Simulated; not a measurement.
# C₂H₆OZn: a spread of methods and bases

Aim: run C₂H₆OZn under a spread of inputs, and see what each costs and gives.

The runs use an electronic-structure code, Gaussian basis; the settings change from run to run.

### 1 The relaxed structure

The geometry comes from an earlier relaxation with PBE0-D4 in a triple-zeta def2 set; it is a stationary point, not always the lowest conformer.

SMILES `C[CH2][Zn][OH]`, 10 atoms, charge 0, spin multiplicity 1.

Atoms are counted from 1 here; the program's logs count them from 0.

Bond lengths: C1–C2 1.527 Å, C1–H5 1.093 Å, C1–H6 1.095 Å, C1–H7 1.093 Å, C2–Zn3 1.934 Å, C2–H8 1.095 Å, C2–H9 1.095 Å, Zn3–O4 1.782 Å, O4–H10 0.958 Å. Angles: C2–C1–H5 112.0°, C2–C1–H6 111.4°, C2–C1–H7 112.0°, H5–C1–H6 107.1°, H5–C1–H7 107.0°, H6–C1–H7 107.0°, C1–C2–Zn3 115.3°, C1–C2–H8 110.3°, C1–C2–H9 110.3°, Zn3–C2–H8 107.5°, Zn3–C2–H9 107.1°, H8–C2–H9 105.8°, C2–Zn3–O4 175.9°, Zn3–O4–H10 117.0°.

Geometry (Å):

```xyz
10
charge 0, multiplicity 1
C    -0.7028    1.0869    0.7372
C    -0.2406   -0.3683    0.7083
Zn    0.6320   -0.9267   -0.9243
O     1.3377   -1.5179   -2.4496
H    -1.4187    1.3052   -0.0591
H    -1.1925    1.3323    1.6855
H     0.1307    1.7838    0.6178
H     0.4499   -0.5641    1.5349
H    -1.0911   -1.0400    0.8654
H     2.1786   -1.1425   -2.7133
```

### 2 RPBE/def2-mTZVP

This run has atoms shaken by 0.08 Å, D4 dispersion, the search for lower states set to off.

in.yaml

```yaml
crystal:
  periodic: [false, false, false]
  atoms:
    - {symbol: C, position_ang: [-0.748861, 1.029575, 0.699057]}
    - {symbol: C, position_ang: [-0.271836, -0.350564, 0.651349]}
    - {symbol: Zn, position_ang: [0.561304, -1.003151, -0.824452]}
    - {symbol: O, position_ang: [1.300937, -1.541553, -2.386545]}
    - {symbol: H, position_ang: [-1.632106, 1.297258, 0.078349]}
    - {symbol: H, position_ang: [-1.265489, 1.141159, 1.761090]}
    - {symbol: H, position_ang: [0.172599, 1.798647, 0.639830]}
    - {symbol: H, position_ang: [0.449217, -0.688705, 1.569861]}
    - {symbol: H, position_ang: [-1.105523, -1.117529, 0.972015]}
    - {symbol: H, position_ang: [2.161593, -1.155898, -2.790941]}
basis:
  gaussian: {orbitals: def2-mTZVP}
hamiltonian: {xc: {name: RPBE}, dispersion: d4}
scf: {lower_state_search: off}
output: {forces: true}
```

Started as:

```bash
> dft run in.yaml --threads 4 --pin off --events-out ev --progress --plain --max-ram 10444MiB
```

Output, cut to the lines that bear on the results:

```text
Functional definition: RPBE
  name "RPBE"
  cite "Hammer, Hansen & Nørskov, Phys. Rev. B 59, 7413 (1999) doi:10.1103/PhysRevB.59.7413"
  cite "Perdew, Burke & Ernzerhof, Phys. Rev. Lett. 77, 3865 (1996) doi:10.1103/PhysRevLett.77.3865"
[...]
1162 factors; their error is unknown
[...]
mean field -52637.72892450 eV, -1934.4008588413 hartree, gradient 6.0e-6 eV, S^2 0.000000; 0 other end points of the search recorded, 0 dependent functions left out
[...]
reference -52637.72897273 eV, -1934.4008606138 hartree; 28, 28 occupied and 85, 85 virtual orbitals, 1162 factors
Total energy: -52638.30600943 eV, -1934.4220663213 hartree
Atom 0 at    -0.748861     1.029575     0.699057 Å, force    -0.225830     2.909003     2.839560 eV/Å
Atom 1 at    -0.271836    -0.350564     0.651349 Å, force    -0.406777    -3.911490     3.809265 eV/Å
Atom 2 at     0.561304    -1.003151    -0.824452 Å, force     1.359694    -0.387458    -2.319870 eV/Å
Atom 3 at     1.300937    -1.541553    -2.386545 Å, force     1.604086     0.406479    -1.044004 eV/Å
Atom 4 at    -1.632106     1.297258     0.078349 Å, force     0.851297    -0.106765    -0.536230 eV/Å
Atom 5 at    -1.265489     1.141159     1.761090 Å, force     1.147941     0.380696    -1.393838 eV/Å
Atom 6 at     0.172599     1.798647     0.639830 Å, force    -2.199323    -1.198235    -0.060803 eV/Å
Atom 7 at     0.449217    -0.688705     1.569861 Å, force    -0.992371     1.350149    -1.640302 eV/Å
Atom 8 at    -1.105523    -1.117529     0.972015 Å, force     0.728370     1.204181    -0.873022 eV/Å
Atom 9 at     2.161593    -1.155898    -2.790941 Å, force    -1.867087    -0.646560     1.219244 eV/Å
Dipole moment:     0.014145     0.182884     0.312659 e Å
Checks for a lower state left out: stability, starts, cluster_reference, orbital_swaps, neighbouring_geometries, increment
```

Wall time 1.1 s (4 threads of Intel Xeon Platinum 8175M at 2.50GHz, shared host).

Largest force 5.475 eV/Å, dipole 1.74 D.

### 3 r2SCAN0/def2-TZVPP

Set apart from the defaults: multiplicity 3.

in.yaml

```yaml
crystal:
  periodic: [false, false, false]
  atoms:
    - {symbol: C, position_ang: [-0.702817, 1.086928, 0.737183]}
    - {symbol: C, position_ang: [-0.240586, -0.368269, 0.708312]}
    - {symbol: Zn, position_ang: [0.631993, -0.926728, -0.924342]}
    - {symbol: O, position_ang: [1.337679, -1.517914, -2.449592]}
    - {symbol: H, position_ang: [-1.418750, 1.305238, -0.059105]}
    - {symbol: H, position_ang: [-1.192496, 1.332312, 1.685503]}
    - {symbol: H, position_ang: [0.130686, 1.783817, 0.617776]}
    - {symbol: H, position_ang: [0.449900, -0.564073, 1.534940]}
    - {symbol: H, position_ang: [-1.091053, -1.039960, 0.865414]}
    - {symbol: H, position_ang: [2.178644, -1.142550, -2.713289]}
basis:
  gaussian: {orbitals: def2-TZVPP}
magnetization: {spin_polarized: true, initial_magnetization: 2}
hamiltonian: {xc: {name: r2SCAN0}}
output: {forces: true}
```

Same command.

Output, cut to the lines that bear on the results:

```text
Functional definition: r2SCAN0
  name "r2SCAN0"
  cite "Bursch, Neugebauer, Ehlert & Grimme, J. Chem. Phys. 156, 134105 (2022) doi:10.1063/5.0086040"
  cite "Furness, Kaplan, Ning, Perdew & Sun, J. Phys. Chem. Lett. 11, 8208 (2020) doi:10.1021/acs.jpclett.0c02405"
  cite "Furness, Kaplan, Ning, Perdew & Sun, J. Phys. Chem. Lett. 11, 9248 (2020) doi:10.1021/acs.jpclett.0c03077"
  parent r2scan
[...]
1449 factors; their error is unknown
[...]
mean field -52631.25770234 eV, -1934.1630458131 hartree, gradient 7.3e-6 eV, S^2 2.010921; 6 other end points of the search recorded, 0 dependent functions left out
[...]
reference -52631.25771740 eV, -1934.1630463667 hartree; 29, 27 occupied and 212, 214 virtual orbitals, 1449 factors
Total energy: -52631.25771740 eV, -1934.1630463667 hartree
Atom 0 at    -0.702817     1.086928     0.737183 Å, force     0.612279    -0.388358    -1.219236 eV/Å
Atom 1 at    -0.240586    -0.368269     0.708312 Å, force    -3.185241     2.087287     5.183475 eV/Å
Atom 2 at     0.631993    -0.926728    -0.924342 Å, force     1.571503     0.539047    -1.152581 eV/Å
Atom 3 at     1.337679    -1.517914    -2.449592 Å, force     0.202118    -1.242627    -1.741564 eV/Å
Atom 4 at    -1.418750     1.305238    -0.059105 Å, force     0.038559    -0.085048     0.153094 eV/Å
Atom 5 at    -1.192496     1.332312     1.685503 Å, force     0.083773    -0.366405     0.061991 eV/Å
Atom 6 at     0.130686     1.783817     0.617776 Å, force    -0.036512    -0.171593     0.064187 eV/Å
Atom 7 at     0.449900    -0.564073     1.534940 Å, force     0.695975    -0.168209    -0.747794 eV/Å
Atom 8 at    -1.091053    -1.039960     0.865414 Å, force    -0.030712    -0.395249    -0.811288 eV/Å
Atom 9 at     2.178644    -1.142550    -2.713289 Å, force     0.048257     0.191157     0.209716 eV/Å
Dipole moment:    -0.559131     0.200830     0.750216 e Å
```

It took 30 s on 4 threads of Intel Xeon Platinum 8175M at 2.50GHz, shared host; peak memory 1.3 GiB.

Largest force 6.432 eV/Å, dipole 4.60 D, ⟨S²⟩ 2.011.

### 4 B3LYP/def2-TZVP

Set apart from the defaults: D4 dispersion, the search for lower states set to light.

Edit in.yaml of step 3 so:

```diff
@@ -14,5 +14,5 @@
 basis:
-  gaussian: {orbitals: def2-TZVPP}
-magnetization: {spin_polarized: true, initial_magnetization: 2}
-hamiltonian: {xc: {name: r2SCAN0}}
+  gaussian: {orbitals: def2-TZVP}
+hamiltonian: {xc: {name: B3LYP}, dispersion: d4}
+scf: {lower_state_search: light}
 output: {forces: true}
```

The command is unchanged.

Output, cut to the lines that bear on the results:

```text
Functional definition: B3LYP
  name "B3LYP"
  cite "Stephens, Devlin, Chabalowski & Frisch, J. Phys. Chem. 98, 11623 (1994) doi:10.1021/j100096a001"
  cite "Becke, Phys. Rev. A 38, 3098 (1988) doi:10.1103/PhysRevA.38.3098"
  cite "Lee, Yang & Parr, Phys. Rev. B 37, 785 (1988) doi:10.1103/PhysRevB.37.785"
  cite "Vosko, Wilk & Nusair, Can. J. Phys. 58, 1200 (1980) doi:10.1139/p80-159"
[...]
1300 factors; their error is unknown
[...]
mean field -52642.53526664 eV, -1934.5774886571 hartree, gradient 3.5e-5 eV, S^2 0.000000; 0 other end points of the search recorded, 0 dependent functions left out
[...]
reference -52642.53554887 eV, -1934.5774990289 hartree; 28, 28 occupied and 149, 149 virtual orbitals, 1300 factors
Total energy: -52642.77085420 eV, -1934.5861463401 hartree
Atom 0 at    -0.702817     1.086928     0.737183 Å, force    -0.063217     0.203492    -0.001377 eV/Å
Atom 1 at    -0.240586    -0.368269     0.708312 Å, force    -0.043182    -0.147498     0.191963 eV/Å
Atom 2 at     0.631993    -0.926728    -0.924342 Å, force    -0.011466     0.017370     0.054435 eV/Å
Atom 3 at     1.337679    -1.517914    -2.449592 Å, force    -0.041613    -0.125905    -0.145666 eV/Å
Atom 4 at    -1.418750     1.305238    -0.059105 Å, force     0.014064    -0.002568     0.018577 eV/Å
Atom 5 at    -1.192496     1.332312     1.685503 Å, force     0.009236    -0.005598    -0.016569 eV/Å
Atom 6 at     0.130686     1.783817     0.617776 Å, force    -0.018783    -0.012961     0.003350 eV/Å
Atom 7 at     0.449900    -0.564073     1.534940 Å, force    -0.018030     0.003436    -0.033557 eV/Å
Atom 8 at    -1.091053    -1.039960     0.865414 Å, force     0.030035     0.019717    -0.009439 eV/Å
Atom 9 at     2.178644    -1.142550    -2.713289 Å, force     0.142956     0.050515    -0.061717 eV/Å
Dipole moment:     0.081865     0.253720     0.299655 e Å
```

Wall time 2.9 s (4 threads of Intel Xeon Platinum 8175M at 2.50GHz, shared host); peak memory 0.44 GiB.

Largest force 0.246 eV/Å, dipole 1.93 D.

### 5 PBEsol/def2-SVP

Options: the search for lower states set to full.

Edit in.yaml of step 4 so:

```diff
@@ -14,5 +14,4 @@
 basis:
-  gaussian: {orbitals: def2-TZVP}
-hamiltonian: {xc: {name: B3LYP}, dispersion: d4}
-scf: {lower_state_search: light}
-output: {forces: true}
+  gaussian: {orbitals: def2-SVP}
+hamiltonian: {xc: {name: PBEsol}}
+scf: {lower_state_search: full}
```

Same command.

Output:

```text
Functional definition: PBEsol
  name "PBEsol"
  cite "Perdew et al., Phys. Rev. Lett. 100, 136406 (2008) doi:10.1103/PhysRevLett.100.136406"
  cite "Perdew, Burke & Ernzerhof, Phys. Rev. Lett. 77, 3865 (1996) doi:10.1103/PhysRevLett.77.3865"
  parent pbesol
  exchange = pbesol_x
  correlation = pbesol_c
1165 factors; their error is unknown
mean field evaluation 1: about -52542.4701 eV, gradient 1.0e2 eV
mean field evaluation 2: about -52439.3295 eV, gradient 2.2e2 eV
mean field evaluation 4: about -52561.0125 eV, gradient 2.2e1 eV
mean field evaluation 8: about -52562.0257 eV, gradient 2.0e-1 eV
mean field evaluation 16: about -52561.9753 eV, gradient 7.3e-5 eV
mean field evaluation 32: about -52562.0264 eV, gradient 3.8e-2 eV
mean field -52561.97529693 eV, -1931.6169643757 hartree, gradient 7.5e-5 eV, S^2 0.000000; 2 other end points of the search recorded, 0 dependent functions left out
reference -52561.97534209 eV, -1931.6169660354 hartree; 28, 28 occupied and 75, 75 virtual orbitals, 1165 factors
Total energy: -52561.97534209 eV, -1931.6169660354 hartree
```

Run time: 1.6 s. Hardware: 4 threads of Intel Xeon Platinum 8175M at 2.50GHz, shared host.

(Part 1 of 2 ends here.)
